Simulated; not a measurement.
# YCo2 (Fd-3m): from the first guess to the electronic structure

Aim: bring YCo2 (Fd-3m) to zero pressure, then compute its bands, density of states and charges.

Program: an electronic-structure code. Level of theory: DFT PBE, scalar-relativistic, plane waves, PAW. These are calculated values, not measurements.

These runs use a low cutoff (300 eV) and a coarse mesh on purpose, to show what cheap settings give: their numbers aren't properties of the material.

**What was measured.**

“Room temperature soft ferromagnetism in the nanocrystalline form of YCo2 - a well-known bulk Pauli paramagnet”, 2008, arxiv:0804.1926 reports, for a bulk crystal of YCo2: lattice constant a 7.223 ± 0.002 Å.

The runs below are set against these values where they give the same quantity.

### 1 The structure to begin with

It takes space group Fd-3m (No. 227, cubic). Conventional cell: a = 7.215 Å, b = 7.215 Å, c = 7.215 Å, α = 90.00°, β = 90.00°, γ = 90.00°. Y (site symmetry -43m) is surrounded by 12 Co at 2.99 Å and 4 Y at 3.12 Å. Co (site symmetry -3m) has 6 Co at 2.55 Å as nearest neighbours.

Structure file:

```cif
data_structure
_symmetry_space_group_name_H-M 'P 1'
_symmetry_Int_Tables_number 1
_cell_length_a 5.1018
_cell_length_b 5.1018
_cell_length_c 5.1018
_cell_angle_alpha 60.000
_cell_angle_beta 60.000
_cell_angle_gamma 60.000
_cell_volume 93.90
loop_
_atom_site_label
_atom_site_type_symbol
_atom_site_fract_x
_atom_site_fract_y
_atom_site_fract_z
_atom_site_occupancy
Y1 Y 0.00000 0.00000 0.00000 1
Y2 Y 0.25000 0.25000 0.25000 1
Co1 Co 0.62500 0.62500 0.62500 1
Co2 Co 0.12500 0.62500 0.62500 1
Co3 Co 0.62500 0.62500 0.12500 1
Co4 Co 0.62500 0.12500 0.62500 1
```

Starting moments: Co 1.50 μB.

### 2 At the starting volume

input.yaml reads:

```yaml
crystal:
  lattice:
    - [0.0, 3.6075, 3.6075]
    - [3.6075, 0.0, 3.6075]
    - [3.6075, 3.6075, 0.0]
  atoms:
    - { symbol: "Y", position: [0.0, 0.0, 0.0] }
    - { symbol: "Y", position: [0.25, 0.25, 0.25] }
    - { symbol: Co, position: [0.625, 0.625, 0.625], spin: 1.5 }
    - { symbol: Co, position: [0.125, 0.625, 0.625], spin: 1.5 }
    - { symbol: Co, position: [0.625, 0.625, 0.125], spin: 1.5 }
    - { symbol: Co, position: [0.625, 0.125, 0.625], spin: 1.5 }
basis:
  ecutwfc: 300
  ecutrho_ratio: 4
kpoints:
  mp_grid: { grid: [4, 4, 4] }
hamiltonian:
  xc: pbe
scf:
  occupations: { method: gaussian, width: 0.05 }
output:
  forces: true
  stress: true
  eigenvalues: true
  populations: true
magnetization:
  spin_polarized: true
```

On the command line:

```bash
> dft run input.yaml --threads 1 --pin off --max-ram 2560MiB --backend cpu --events-out ev --progress --plain --runs-dir out
```

The log of the run, cut to the lines that bear on the results:

```text
Warning: basis.ecutwfc = 300 eV is below the records' recommended 420 eV, and the density's cutoff is lower with it unless basis.ecutrho_ratio is high enough to keep the records' density cutoff: compare with a run at a higher cutoff
Warning: basis.ecutrho_ratio = 4 (ecutrho = 1200 eV) is below the records' recommended 1680 eV
Warning: RAYON_NUM_THREADS=1 ignored (pool sized by the plan → 1); use --threads N
[...]
Pseudopotentials: kind: paw
Pseudopotential: Y, paw, valence charge 11, recommended cutoff 420 eV (normal), Y.paw
Pseudopotential: Co, paw, valence charge 17, recommended cutoff 420 eV (normal), Co.paw
Functional definition: PBE
[...]
Crystal: 6 atoms, lattice volume = 93.896 Å³
Basis set: ecut = 300 eV, 1067 PW (Γ), exchange–correlation on 60×60×60 points (8 copies of the dense FFT grid, shifted against one another)
Bands: 58, of which v1, the nominal top of the filled ones, is band 45 counted from 1 (44 counted from 0)
Symmetry: 48 space group operations
Space group: Fd-3m (ITA 227), of the structure as read, at distance tolerance 4.5e-5 Å
Magnetic group: BNS 227.128 (UNI 1630), of the structure as read, at distance tolerance 4.5e-5 Å
k-points: 8 of 64
[...]
Starting moments: Σ|m| = 6 μB on 4 of 6 sites
[...]
SCF iter   1: F=—  HF=-28204.596296 eV  |F-HF|=—  |Δ(HF+E_count)|=         —  Δρ=1.01e-1 (↑1.01e-1 ↓9.55e-2)  dr2=2.37e1  dr2_m=1.26e-1  M=4.673 μB ∫|m|=5.834 μB  β_m=0.30  ethr=3.10e-3  ⟨swp⟩=5.3  Hψ=2719  notcnv=0
[...]
spin=Collinear: Kerker preconditioning applied to the charge; magnetization (m = ρ↑ − ρ↓) channel mixes plain (no charge-response kernel on spin).
[...]
SCF converged after 14 iterations
Magnetization: 3.7181 μB (46.8591 up, 43.1409 down)
Absolute magnetization: 5.9654 μB (∫|ρ↑−ρ↓|, with the PAW one-centre terms)
Spin contamination: 0.3677 ħ² per cell (⟨S²⟩ above its minimum at these occupations)
Per-site moments (μB) at R_I (Å): [(-0.21843705072082753, 1.2338621554057325), (-0.21843705072082728, 1.2338621554057325), (1.2050746439620574, 1.0522411816663189), (1.2050746439620577, 1.0522411816663189), (1.2050746439620572, 1.0522411816663189), (1.2050746439620583, 1.0522411816663189)]
Free energy (F): -28200.857695 eV
[...]
E sigma→0 (E₀):  -28200.852012 eV
Entropy (-TS):   -0.011366 eV (-1.894 meV/atom)
Fermi energy:    15.176251 eV
[...]
--- Forces (eV/Å), atoms counted from 1 ---
  atom   1  Y      0.00000000     0.00000000    -0.00000000
  atom   2  Y     -0.00000000     0.00000000    -0.00000000
  atom   3  Co     0.00000000    -0.00000000     0.00000000
  atom   4  Co     0.00000000    -0.00000000    -0.00000000
  atom   5  Co     0.00000000    -0.00000000     0.00000000
  atom   6  Co     0.00000000    -0.00000000     0.00000000
[...]
--- Stress (GPa, compression-positive) ---
       -0.787496      -0.000000      -0.000000
        0.000000      -0.787496       0.000000
        0.000000       0.000000      -0.787496
  P = ⅓ Tr σ = -0.7875 GPa (-7.875 kbar)
--- Band table (eV; the first three rows and the last of 16) ---
[...]
--- Löwdin populations: 6 sites ---
  site symbol       q [e]    m [muB]
     0      Y     11.1111    -0.4459
     1      Y     11.1111    -0.4459
     2     Co     16.7451     1.2065
     3     Co     16.7451     1.2065
     4     Co     16.7451     1.2065
     5     Co     16.7451     1.2065
  spilling = 0.008861 (of n_electrons = 90.000000)
```

Run time: 13 s. Hardware: 1 thread of Intel Xeon at 2.80GHz (Skylake/Cascade Lake), shared host; peak memory 0.42 GiB.

This gives: volume 15.649 Å³/atom, pressure -0.79 GPa, no gap, moments in the atoms' spheres Y -0.22; Co 1.21 μB.

### 3 Volume 15.567 Å³/atom

input.yaml reads:

```yaml
crystal:
  lattice:
    - [0.0, 3.601175824, 3.601175824]
    - [3.601175824, 0.0, 3.601175824]
    - [3.601175824, 3.601175824, 0.0]
  atoms:
    - { symbol: "Y", position: [0.0, 0.0, 0.0] }
    - { symbol: "Y", position: [0.25, 0.25, 0.25] }
    - { symbol: Co, position: [0.625, 0.625, 0.625], spin: 1.33 }
    - { symbol: Co, position: [0.125, 0.625, 0.625], spin: 1.33 }
    - { symbol: Co, position: [0.625, 0.625, 0.125], spin: 1.33 }
    - { symbol: Co, position: [0.625, 0.125, 0.625], spin: 1.33 }
basis:
  ecutwfc: 300
  ecutrho_ratio: 4
kpoints:
  mp_grid: { grid: [4, 4, 4] }
hamiltonian:
  xc: pbe
scf:
  occupations: { method: gaussian, width: 0.05 }
output:
  forces: true
  stress: true
  eigenvalues: true
  populations: true
magnetization:
  spin_polarized: true
```

On the command line:

```bash
> dft run input.yaml --threads 1 --pin off --max-ram 2560MiB --backend cpu --events-out ev --progress --plain --runs-dir out
```

The log of the run, cut to the lines that bear on the results:

```text
Warning: basis.ecutwfc = 300 eV is below the records' recommended 420 eV, and the density's cutoff is lower with it unless basis.ecutrho_ratio is high enough to keep the records' density cutoff: compare with a run at a higher cutoff
Warning: basis.ecutrho_ratio = 4 (ecutrho = 1200 eV) is below the records' recommended 1680 eV
Warning: RAYON_NUM_THREADS=1 ignored (pool sized by the plan → 1); use --threads N
[...]
Pseudopotentials: kind: paw
Pseudopotential: Y, paw, valence charge 11, recommended cutoff 420 eV (normal), Y.paw
Pseudopotential: Co, paw, valence charge 17, recommended cutoff 420 eV (normal), Co.paw
Functional definition: PBE
[...]
Crystal: 6 atoms, lattice volume = 93.403 Å³
Basis set: ecut = 300 eV, 1067 PW (Γ), exchange–correlation on 60×60×60 points (8 copies of the dense FFT grid, shifted against one another)
Bands: 58, of which v1, the nominal top of the filled ones, is band 45 counted from 1 (44 counted from 0)
Symmetry: 48 space group operations
Space group: Fd-3m (ITA 227), of the structure as read, at distance tolerance 4.5e-5 Å
[...]
Free energy (F): -28200.838157 eV
[...]
E sigma→0 (E₀):  -28200.832626 eV
Entropy (-TS):   -0.011061 eV (-1.844 meV/atom)
Fermi energy:    15.265459 eV
[...]
--- Forces (eV/Å), atoms counted from 1 ---
  atom   1  Y     -0.00000000     0.00000000     0.00000000
  atom   2  Y     -0.00000000    -0.00000000     0.00000000
  atom   3  Co     0.00000000    -0.00000000     0.00000000
  atom   4  Co     0.00000000    -0.00000000     0.00000000
  atom   5  Co     0.00000000    -0.00000000     0.00000000
  atom   6  Co     0.00000000    -0.00000000    -0.00000000
[...]
--- Stress (GPa, compression-positive) ---
       -0.043762       0.000000      -0.000000
       -0.000000      -0.043762       0.000000
        0.000000       0.000000      -0.043762
  P = ⅓ Tr σ = -0.0438 GPa (-0.438 kbar)
--- Band table (eV; the first three rows and the last of 16) ---
[...]
--- Löwdin populations: 6 sites ---
  site symbol       q [e]    m [muB]
     0      Y     11.1138    -0.4382
     1      Y     11.1138    -0.4382
     2     Co     16.7448     1.2010
     3     Co     16.7448     1.2010
     4     Co     16.7448     1.2010
     5     Co     16.7448     1.2010
  spilling = 0.008815 (of n_electrons = 90.000000)
```

Run time: 9.3 s. Hardware: 1 thread of Intel Xeon at 2.80GHz (Skylake/Cascade Lake), shared host; peak memory 0.44 GiB.

In short: volume 15.567 Å³/atom, pressure -0.04 GPa, a metal on this mesh, moments in the atoms' spheres Y -0.22; Co 1.20 μB.

### 4 The cell, before and after

How the cell compares, before and after:

| cell as typed | before | after | change |
| --- | --- | --- | --- |
| a (Å) | 5.102 | 5.093 | -0.2 % |
| b (Å) | 5.102 | 5.093 | -0.2 % |
| c (Å) | 5.102 | 5.093 | -0.2 % |
| volume (Å³/atom) | 15.649 | 15.567 | -0.5 % |
| shortest distance (Å) | 2.551 | 2.546 | -0.2 % |
| space group | Fd-3m | Fd-3m | same |

[end of part 1 of 2]
